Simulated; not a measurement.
# InSe(012) (R3m bulk, slab 11 Å thick): simulated STM

Aim: relax InSe(012) (R3m bulk, slab 11 Å thick), then simulate its STM images at several biases.

A COD entry behind a cell of this session may itself be a prediction, so a difference from it is no test against experiment.

Computed with an electronic-structure code (DFT LDA+D3(BJ), scalar-relativistic, plane waves, PAW, unless a step's input says otherwise).

## (1) The starting structure

The structure is monoclinic, space group Pm (No. 6). Conventional cell: a = 8.631 Å, b = 4.000 Å, c = 31.919 Å, α = 90.00°, β = 90.00°, γ = 90.00°. Se (site symmetry m) is surrounded by 2 In at 2.64 Å. Around In (site symmetry m) lie 1 Se at 2.64 Å and 1 In at 2.80 Å. In (site symmetry m) has 3 Se at 2.64 Å and 1 In at 2.80 Å as nearest neighbours. Se (site symmetry m) has 3 In at 2.64 Å as nearest neighbours. Only part of the 16 independent sites is listed.

Coordinates:

```cif
data_structure
_symmetry_space_group_name_H-M 'Pm'
_symmetry_Int_Tables_number 6
_cell_length_a 8.6314
_cell_length_b 4.0000
_cell_length_c 31.9193
_cell_angle_alpha 90.000
_cell_angle_beta 90.000
_cell_angle_gamma 90.000
_cell_volume 1102.03
loop_
_atom_site_label
_atom_site_type_symbol
_atom_site_symmetry_multiplicity
_atom_site_Wyckoff_symbol
_atom_site_fract_x
_atom_site_fract_y
_atom_site_fract_z
_atom_site_occupancy
Se1 Se 1 a 0.07092 0.00000 0.31329 1
In1 In 1 b 0.58011 0.50000 0.31398 1
In2 In 1 b 0.89262 0.50000 0.33745 1
Se2 Se 1 b 0.36611 0.50000 0.37300 1
Se3 Se 1 b 0.96354 0.50000 0.41786 1
In3 In 1 a 0.47273 0.00000 0.41855 1
In4 In 1 a 0.78524 0.00000 0.44202 1
Se4 Se 1 a 0.25873 0.00000 0.47757 1
Se5 Se 1 a 0.85616 0.00000 0.52243 1
In5 In 1 b 0.36535 0.50000 0.52312 1
In6 In 1 b 0.67785 0.50000 0.54659 1
Se6 Se 1 b 0.15134 0.50000 0.58214 1
Se7 Se 1 b 0.74878 0.50000 0.62700 1
In7 In 1 a 0.25797 0.00000 0.62769 1
In8 In 1 a 0.57047 0.00000 0.65116 1
Se8 Se 1 a 0.04396 0.00000 0.68671 1
```

Slab cut from the bulk at the bulk's listed lattice constants, lower half held.

## (2) Relaxing the atoms

input.yaml

```yaml
crystal:
  lattice:
    - [3.9999993, 0.0, 0.0]
    - [0.0, 8.63135745, 0.0]
    - [0.0, 0.0, 31.9193005474]
  atoms:
    - { symbol: Se, position: [0.0, 0.07092321, 0.313290073] }
    - { symbol: In, position: [0.5, 0.58011449, 0.3139802379] }
    - { symbol: In, position: [0.5, 0.89261796, 0.3374457695] }
    - { symbol: Se, position: [0.5, 0.36610807, 0.3729996101] }
    - { symbol: Se, position: [0.5, 0.96354118, 0.4178601786] }
    - { symbol: In, position: [0.0, 0.47273246, 0.4185503435] }
    - { symbol: In, position: [0.0, 0.78523593, 0.4420158752] }
    - { symbol: Se, position: [0.0, 0.25872604, 0.4775697157] }
    - { symbol: Se, position: [0.0, 0.85615914, 0.5224302843] }
    - { symbol: In, position: [0.5, 0.36535042, 0.5231204492] }
    - { symbol: In, position: [0.5, 0.67785389, 0.5465859808] }
    - { symbol: Se, position: [0.5, 0.151344, 0.5821398214] }
    - { symbol: Se, position: [0.5, 0.74877711, 0.6270003899] }
    - { symbol: In, position: [0.0, 0.25796839, 0.6276905548] }
    - { symbol: In, position: [0.0, 0.57047186, 0.6511560864] }
    - { symbol: Se, position: [0.0, 0.04396197, 0.686709927] }
basis:
  ecutwfc: 420.0
  fft_grid_basis: typed
kpoints:
  mp_grid: { grid: [7, 3, 1] }
hamiltonian:
  xc: lda
  dispersion: d3bj
  pseudopotentials: { kind: paw }
scf:
  occupations: { method: gaussian, width: 0.05 }
output:
  forces: true
  eigenvalues: true
efield:
  axis: 3
  dipole_correction: true
  ramp_width: 0.04
relax:
  adjacent_minimum: "off"
  f_tol: 0.04
  max_steps: 40
  constraints: [{ sites: [0, 1, 2, 3, 4, 5, 6, 7] }]
```

The run is started by

```sh
$ dft run input.yaml --threads 4 --pin off --max-ram 8847MiB --backend cpu --events-out ev --progress --plain --runs-dir out
```

Log:

```text
Warning: the engine holds no damping parameters fitted to this dispersion correction and functional, so the run takes those fitted to pbe (hamiltonian.dispersion, under Limitations)
Warning: RAYON_NUM_THREADS=4 ignored (pool sized by the plan → 4); use --threads N
Engine: dft, aarch64-unknown-linux-gnu
Pseudopotentials: kind: paw
Pseudopotential: Se, paw, valence charge 16, recommended cutoff 420 eV (normal), Se.paw
Pseudopotential: In, paw, valence charge 13, recommended cutoff 420 eV (normal), In.paw
Functional definition: SPW92
  exchange = slater_x
  correlation = pw_c
Crystal: 16 atoms, lattice volume = 1102.027 Å³
Basis set: ecut = 420 eV, 21591 PW (Γ)
Bands: 140, of which v1, the nominal top of the filled ones, is band 116 counted from 1 (115 counted from 0)
Symmetry: 2 space group operations
Space group: Pm (ITA 6), of the structure as read, at distance tolerance 1.0e-4 Å
k-points: 8 of 21 (time reversal used)
Non-local potential: Se, projectors of the file, l = 0: 2, l = 1: 2, l = 2: 3, l = 3: 1
Non-local potential: In, projectors of the file, l = 0: 2, l = 1: 2, l = 2: 2, l = 3: 2
PAW form: soft (Blöchl's): semilocal exchange-correlation on the pseudo side does not see the compensation charge
PAW frozen core: Se, regenerated for the run's functional, and the local potential with it (the file was generated under x = pbe(κ = 0.804, μ = 0.2195149727645171), c = pbe(β = 0.06672455060314922))
PAW frozen core: In, regenerated for the run's functional, and the local potential with it (the file was generated under x = pbe(κ = 0.804, μ = 0.2195149727645171), c = pbe(β = 0.06672455060314922))
PAW one-centre angular grid: Se, 590 points (default); XC on 64 Gauss nodes
PAW one-centre angular grid: In, 590 points (default); XC on 64 Gauss nodes
Initial density: superposition of atomic densities (neutral atoms: chi_scale 0, normalization atom), corrected by the library's trained network
Initial wavefunctions: pseudopotential atomic-orbital guess
Functional: x = slater, c = lda
SCF iter   1: F=—  HF=-86729.679616 eV  |F-HF|=—  |Δ(HF+E_count)|=         —  Δρ=4.90e-3  dr2=9.88e-1  ethr=1.77e-3  p=-0.093 e·Å  D=-1.53e-2 V/Å  ΔV_dip=0.49 eV  dr2_dipole=3.44e-1  V_vac-E_F(+/−)=5.42/4.93 eV  ⟨swp⟩=6.5  Hψ=4579  notcnv=0  defer=60
efield: sawtooth ramp at fractional position 0.9800 (placed from the atoms, in the widest stretch of the axis that holds none; the zero of the levels goes with the place), width 0.0400; the density the first Hamiltonian is built on has a dipole p = -0.093 e·Å; the dipole correction subtracts the counter field D = -1.53e-2 V/Å, which shifts the + side's vacuum level by +0.49 eV against the − side's; the planar-averaged density in the ramp window peaks in size at 3.2e-6 e/Å³
preconditioner: auto → LDOS  [insulator: Δε(μ)=0.103 eV  Ē_g=13.380 eV  σ=0.050 eV  W_gap=0.54  n_scr=174 (ndim 8)  ℏωp=13.8 eV  f_vac=0.553  D(μ)=9.43/eV (n_scr^D=34)  ε∞_Penn≈2.1  β→1.0]
SCF iter   2: F=—  HF=-86729.671890 eV  |F-HF|=—  |Δ(HF+E_count)|=   7.73e-3  Δρ=3.87e-3  dr2=9.27e-1  ethr=4.26e-4  p=-0.074 e·Å  D=-1.21e-2 V/Å  ΔV_dip=0.39 eV  dr2_dipole=3.15e-1  V_vac-E_F(+/−)=5.40/5.01 eV  ⟨swp⟩=3.0  Hψ=2008  notcnv=0  defer=127
SCF iter   3: F=—  HF=-86729.591825 eV  |F-HF|=—  |Δ(HF+E_count)|=   8.01e-2  Δρ=1.05e-3  dr2=1.13e-1  ethr=4.00e-4  p=-0.078 e·Å  D=-1.29e-2 V/Å  ΔV_dip=0.41 eV  dr2_dipole=3.62e-2  V_vac-E_F(+/−)=5.41/5.00 eV  ⟨swp⟩=3.0  Hψ=1264  notcnv=0  defer=127
SCF iter   4: F=—  HF=-86729.587773 eV  |F-HF|=—  |Δ(HF+E_count)|=   4.05e-3  Δρ=6.94e-4  dr2=2.74e-2  ethr=4.85e-5  p=-0.073 e·Å  D=-1.21e-2 V/Å  ΔV_dip=0.38 eV  dr2_dipole=1.57e-3  V_vac-E_F(+/−)=5.40/5.01 eV  ⟨swp⟩=1.0  Hψ=993  notcnv=0  defer=127
SCF iter   5: F=—  HF=-86729.585784 eV  |F-HF|=—  |Δ(HF+E_count)|=   1.99e-3  Δρ=3.86e-4  dr2=9.91e-3  ethr=1.18e-5  p=-0.072 e·Å  D=-1.18e-2 V/Å  ΔV_dip=0.38 eV  dr2_dipole=1.32e-5  V_vac-E_F(+/−)=5.40/5.02 eV  ⟨swp⟩=1.0  Hψ=1120  notcnv=0  defer=127
SCF iter   6: F=—  HF=-86729.584834 eV  |F-HF|=—  |Δ(HF+E_count)|=   9.50e-4  Δρ=2.12e-4  dr2=3.65e-3  ethr=4.27e-6  p=-0.071 e·Å  D=-1.16e-2 V/Å  ΔV_dip=0.37 eV  dr2_dipole=1.04e-3  V_vac-E_F(+/−)=5.40/5.03 eV  ⟨swp⟩=2.0  Hψ=1150  notcnv=0  defer=127
SCF iter   7: F=—  HF=-86729.584461 eV  |F-HF|=—  |Δ(HF+E_count)|=   3.74e-4  Δρ=9.93e-5  dr2=8.20e-4  ethr=1.57e-6  p=-0.070 e·Å  D=-1.15e-2 V/Å  ΔV_dip=0.37 eV  dr2_dipole=3.21e-4  V_vac-E_F(+/−)=5.40/5.03 eV  ⟨swp⟩=2.0  Hψ=1284  notcnv=0  defer=127
SCF iter   8: F=—  HF=-86729.584476 eV  |F-HF|=—  |Δ(HF+E_count)|=   1.53e-5  Δρ=5.78e-5  dr2=1.24e-4  ethr=3.53e-7  p=-0.070 e·Å  D=-1.15e-2 V/Å  ΔV_dip=0.37 eV  dr2_dipole=2.49e-5  V_vac-E_F(+/−)=5.40/5.03 eV  ⟨swp⟩=2.0  Hψ=1139  notcnv=0  defer=127
SCF iter   9: F=—  HF=-86729.584484 eV  |F-HF|=—  |Δ(HF+E_count)|=   7.95e-6  Δρ=3.50e-5  dr2=4.26e-5  ethr=5.37e-8  p=-0.069 e·Å  D=-1.14e-2 V/Å  ΔV_dip=0.36 eV  dr2_dipole=3.19e-6  V_vac-E_F(+/−)=5.39/5.03 eV  ⟨swp⟩=2.0  Hψ=1597  notcnv=0  defer=127
SCF iter  10: F=-86729.584481 eV  HF=-86729.584491 eV  |F-HF|=1.01e-5  |Δ(HF+E_count)|=   7.21e-6  Δρ=2.10e-5  dr2=1.65e-5  ethr=1.72e-8  p=-0.069 e·Å  D=-1.14e-2 V/Å  ΔV_dip=0.36 eV  dr2_dipole=2.19e-10  V_vac-E_F(+/−)=5.40/5.03 eV  ⟨swp⟩=16.4  Hψ=5414  notcnv=0
SCF 1 converged in 10 iterations: F = -86729.584481 eV  dr2 = 1.65e-5
relax step   1: F+E_penalty+E_count = -86729.58448103 eV  Δ(F+E_penalty+E_count) = +0.000e0 eV  max|allowed force component| = 1.430e0 eV/Å  Δτ_max = 0.0000 Å  (10 SCF iters, dr2 threshold 4.00e-5 eV, accepted)
[... from here on, the SCF cycles and remarks between the steps are left out ...]
relax step   2: F+E_penalty+E_count = -86729.96044201 eV  Δ(F+E_penalty+E_count) = -3.760e-1 eV  max|allowed force component| = 5.779e-1 eV/Å  Δτ_max = 0.1948 Å  (7 SCF iters, dr2 threshold 1.00e-4 eV, accepted)
relax step   3: F+E_penalty+E_count = -86730.07797347 eV  Δ(F+E_penalty+E_count) = -1.175e-1 eV  max|allowed force component| = 3.822e-1 eV/Å  Δτ_max = 0.1947 Å  (8 SCF iters, dr2 threshold 2.09e-5 eV, accepted)
relax step   4: F+E_penalty+E_count = -86730.16478274 eV  Δ(F+E_penalty+E_count) = -8.681e-2 eV  max|allowed force component| = 2.384e-1 eV/Å  Δτ_max = 0.2000 Å  (6 SCF iters, dr2 threshold 2.39e-5 eV, accepted)
relax step   5: F+E_penalty+E_count = -86730.23059193 eV  Δ(F+E_penalty+E_count) = -6.581e-2 eV  max|allowed force component| = 1.460e-1 eV/Å  Δτ_max = 0.1955 Å  (7 SCF iters, dr2 threshold 2.21e-5 eV, accepted)
relax step   6: F+E_penalty+E_count = -86730.26082625 eV  Δ(F+E_penalty+E_count) = -3.023e-2 eV  max|allowed force component| = 1.774e-1 eV/Å  Δτ_max = 0.2000 Å  (8 SCF iters, dr2 threshold 8.01e-6 eV, accepted)
relax step   7: F+E_penalty+E_count = -86730.28369230 eV  Δ(F+E_penalty+E_count) = -2.287e-2 eV  max|allowed force component| = 7.170e-2 eV/Å  Δτ_max = 0.1944 Å  (8 SCF iters, dr2 threshold 1.18e-5 eV, accepted)
relax step   8: F+E_penalty+E_count = -86730.28915622 eV  Δ(F+E_penalty+E_count) = -5.464e-3 eV  max|allowed force component| = 3.591e-2 eV/Å  Δτ_max = 0.1549 Å  (12 SCF iters, accepted)
SCF converged after 12 iterations
Free energy (F): -86730.289156 eV
Harris-Foulkes:  -86730.289156 eV  (|F-HF|=3.48e-8)
Internal energy: -86730.273036 eV  (E = F + TS)
E sigma→0 (E₀):  -86730.281096 eV
Entropy (-TS):   -0.016120 eV (-1.008 meV/atom)
Fermi energy:    -0.014682 eV
Dipole field:    D = -0.010917 V/Å  (p = -0.066487 e·Å, saw-weighted, corrected)
Work function:   Φ+ = 5.3864 eV   Φ− = 5.0379 eV
Levels:          The Fermi level and band energies are counted from a zero that moves with the ramp; work functions are not
--- Per-component energies (eV) ---
  E_band       = -5360.331762
  E_kinetic    = 2895.311048
  E_local      = -302804.191168  (includes V_loc(G=0)·N_el)
  E_nonlocal   = -1751.218414
  E_hartree    = 149302.692781
  E_xc         = -2532.037687
  E_vxc        = -1589.848826  (∫ρ·V_xc dr)
  E_paw        = -46736.298808  (= ΣΔE_a)
  E_vpaw       = -714.795910  (= ΣTr[D̂ρ^β])
  E_aug_tail   = -0.004700  (compensation charges beyond the density's cutoff)
  E_efield     = 0.000363  (sawtooth field / dipole correction)
  E_vefield    = -0.967641  (∫n·V_field dr)
  E_ewald      = 114879.645552
  E_disp       = -4.187192  (pairwise vdW)
  E_core_change = 20.015189  (= ΣΔE_core)
  E_smearing   = -0.016120  (= −TS)
  E_closure    = 0.000000  (closes the sum)
  Σ components = -86730.289156   (vs F -86730.289156, Δ=0.00e0)
--- Forces (eV/Å), atoms counted from 1 ---
  atom   1  Se     0.00000000    -0.98368768     0.43506876
  atom   2  In     0.00000000    -0.28882897     0.18974815
  atom   3  In    -0.00000000     1.65134140    -0.38416298
  atom   4  Se     0.00000000    -0.05992418     0.05126394
  atom   5  Se     0.00000000    -0.40052437     0.23683240
  atom   6  In     0.00000000     0.08020996     0.04572093
  atom   7  In    -0.00000000    -0.02466245    -0.10057073
  atom   8  Se    -0.00000000     0.03594035    -0.48819894
  atom   9  Se     0.00000000    -0.01290339     0.01242132
  atom  10  In    -0.00000000    -0.01888905     0.01421878
  atom  11  In    -0.00000000    -0.00203539     0.00920886
  atom  12  Se     0.00000000     0.02878214    -0.01786837
  atom  13  Se    -0.00000000    -0.02691221    -0.02727298
  atom  14  In    -0.00000000    -0.00400360     0.03591174
  atom  15  In    -0.00000000    -0.00368700     0.00896465
  atom  16  Se     0.00000000     0.02980258    -0.02280555
  max |Σ_I F_I| component: 1.52e-3 eV/Å
--- Band table (eV; the first three rows and the last of 8) ---
  k-point 0: bands = ["-48.1092", "-48.1068", "-48.0812", "-48.0621", "-48.0594", "-48.0584", "-48.0560", "-48.0375", "-48.0282", "-48.0226", "-47.8716", "-47.8715", "-47.8601", "-47.8562", "-47.8516", "-47.8496", "-47.8487", "-47.8469", "-47.8464", "-47.8443", "-47.8426", "-47.8416", "-47.8119", "-47.8024", "-47.7949", "-47.7127", "-47.7105", "-47.6950", "-47.6912", "-47.6859", "-47.0060", "-46.9975", "-46.9330", "-46.9215", "-46.9191", "-46.8928", "-46.8797", "-46.8067", "-46.7840", "-46.7550", "-15.1742", "-15.0934", "-15.0148", "-14.9604", "-14.9332", "-14.9069", "-14.8923", "-14.8619", "-14.8362", "-14.8056", "-14.8007", "-14.7904", "-14.7745", "-14.7397", "-14.7367", "-14.7362", "-14.7089", "-14.6944", "-14.6891", "-14.6611", "-14.6490", "-14.6133", "-14.5994", "-14.5712", "-14.5581", "-14.5520", "-14.5290", "-14.5217", "-14.4613", "-14.4250", "-14.4192", "-14.3786", "-14.3309", "-14.3139", "-14.2934", "-14.2614", "-14.2529", "-14.2487", "-14.2133", "-14.2041", "-13.7820", "-13.3600", "-13.1721", "-12.9883", "-12.7257", "-12.5615", "-11.8453", "-11.5135", "-6.9031", "-6.4279", "-6.3230", "-5.9696", "-5.7602", "-4.9249", "-4.3288", "-3.8642", "-3.6168", "-3.3097", "-2.8997", "-2.7983", "-2.4649", "-2.3484", "-2.3128", "-2.0710", "-1.9785", "-1.9778", "-1.8894", "-1.7059", "-1.5585", "-1.3570", "-1.2136", "-1.0216", "-0.8423", "-0.8059", "-0.6097", "0.0193", "0.1741", "1.0107", "1.2887", "1.6065", "1.8253", "1.9550", "2.1197", "2.5927", "2.8316", "2.9358", "3.3266", "3.4087", "3.7017", "3.7659", "3.7924", "3.9898", "4.2684", "4.3383", "4.6794", "4.7382", "4.8632", "5.0760", "5.2553", "5.4256"]
[... 3 lines left out ...]
--- Relaxed structure (8 steps of the walk, 8 accepted, 0 SCFs on fresh bases) ---
  F+E_penalty+E_count = -86730.28915622 eV   max|allowed force component| = 3.591e-2 eV/Å
  atoms:
    - { symbol: Se, position: [0.0, 0.07092321, 0.31329007300000006] }
    - { symbol: In, position: [0.5, 0.58011449, 0.31398023790000007] }
    - { symbol: In, position: [0.5, 0.89261796, 0.33744576950000005] }
    - { symbol: Se, position: [0.5, 0.36610807, 0.37299961010000005] }
    - { symbol: Se, position: [0.5, 0.9635411799999999, 0.4178601786000001] }
    - { symbol: In, position: [0.0, 0.47273245999999997, 0.41855034350000003] }
    - { symbol: In, position: [0.0, 0.78523593, 0.4420158752000001] }
    - { symbol: Se, position: [0.0, 0.25872604, 0.4775697157000001] }
    - { symbol: Se, position: [7.172224194563383e-19, 0.844028981130422, 0.5232398464145444] }
    - { symbol: In, position: [0.5, 0.363147811274894, 0.5212453333998001] }
    - { symbol: In, position: [0.5, 0.6683200470993598, 0.5455438547500242] }
    - { symbol: Se, position: [0.5, 0.12052602842871787, 0.5686256727104491] }
    - { symbol: Se, position: [0.5, 0.7063334102927715, 0.6282928635829041] }
    - { symbol: In, position: [-7.287042720596902e-18, 0.1738508248701966, 0.61946533267416] }
    - { symbol: In, position: [-2.3888234676771454e-17, 0.5016587037562492, 0.6241923311505256] }
    - { symbol: Se, position: [-1.595034987232721e-17, -0.04701754710164126, 0.6687060294361872] }
```

It took 7.4 min on 4 threads of Arm Neoverse V1, shared host; peak memory 3.2 GiB.

Relaxation path:

```
step  energy from step 1 (eV/cell)  largest force component (eV/Å)
   1                        0.0000                          1.4301
   2                       -0.3760                          0.5779
   3                       -0.4935                          0.3822
   4                       -0.5803                          0.2384
   5                       -0.6461                          0.1460
   6                       -0.6763                          0.1774
   7                       -0.6992                          0.0717
   8                       -0.7047                          0.0359
```

Step 1 is the start.

A dipole layer in the vacuum cancels the field that periodic copies would set up if the slab's two faces differ.

Atoms 1, 2, 3, 4, 5, 6, 7, 8 (counted from 1; the input counts from 0) are held at their places.

Read from this run: work function 5.39 eV (top face), 5.04 eV (bottom face); dipole along +c -0.066 e·Å per cell.

(Part 1 of 2 ends here.)
